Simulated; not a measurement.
**TiClO under changes of volume**

One of the cells (17.144 Å³/atom); the others are scaled copies at fixed shape and fractional positions:

```
Ti Cl O
1.0
     3.38000    0.00000    0.00000
     0.00000    3.79000    0.00000
     0.00000    0.00000    8.03000
Ti Cl O
2 2 2
Direct
  0.50000 0.00000 0.87800
  0.00000 0.50000 0.12200
  0.00000 0.00000 0.68000
  0.50000 0.50000 0.32000
  0.00000 0.00000 0.06500
  0.50000 0.50000 0.93500
```

| Property | Result |
| --- | --- |
| Program | unnamed code |
| Functional | PBEsol |
| Potentials or basis | built-in PAW |
| Cutoff | 420 eV (not typed: the program's choice for these potentials) |
| k mesh | 8 × 7 × 4 |
| Occupations | fermi-dirac, width 0.05 eV |
| Spin | no spin polarisation |

```tsv
volume (Å³/atom)	energy over the lowest point (meV/atom)	pressure (GPa)	largest force (eV/Å)
16.116	12.34	5.7	1.856
16.459	?	?	?
16.801	0.00	0.4	1.845
17.144	1.68	-1.8	1.836
17.487	7.89	-3.8	1.826
17.830	18.17	-5.6	1.814
18.173	32.10	-7.2	1.801
```

Problem. What does the run at 16.459 Å³/atom give?

Solution. Energy over the lowest point 3.35 meV/atom; pressure 2.9 GPa; largest force 1.852 eV/Å.

Worked out: A Birch-Murnaghan fit of order 3 (a polynomial in V^(-2/3)) to the other rows has its minimum at 16.85 Å³/atom with B0 = V·E''(V) = 114 GPa and B' = 4.3 at fixed shape and positions, which overstates the stiffness. It gives 3.35 meV/atom at 16.459 Å³/atom, against the run's 3.35, and -dE/dV = 2.8 GPa, against 2.9.

Energies are extrapolated to zero smearing.

Timing: 7 timed runs behind this (PBEsol single point; inputs of 6 atoms) needed 6.7 to 9.5 s of wall time each (median 7.3 s), on one thread of Intel Xeon at 2.3 GHz. Launch command: `dft run input.yaml --threads 1 --pin off --max-ram 3584MiB --backend cpu --events-out ev --progress --plain --runs-dir out`. The hosts were shared with other jobs. The program was a development build.
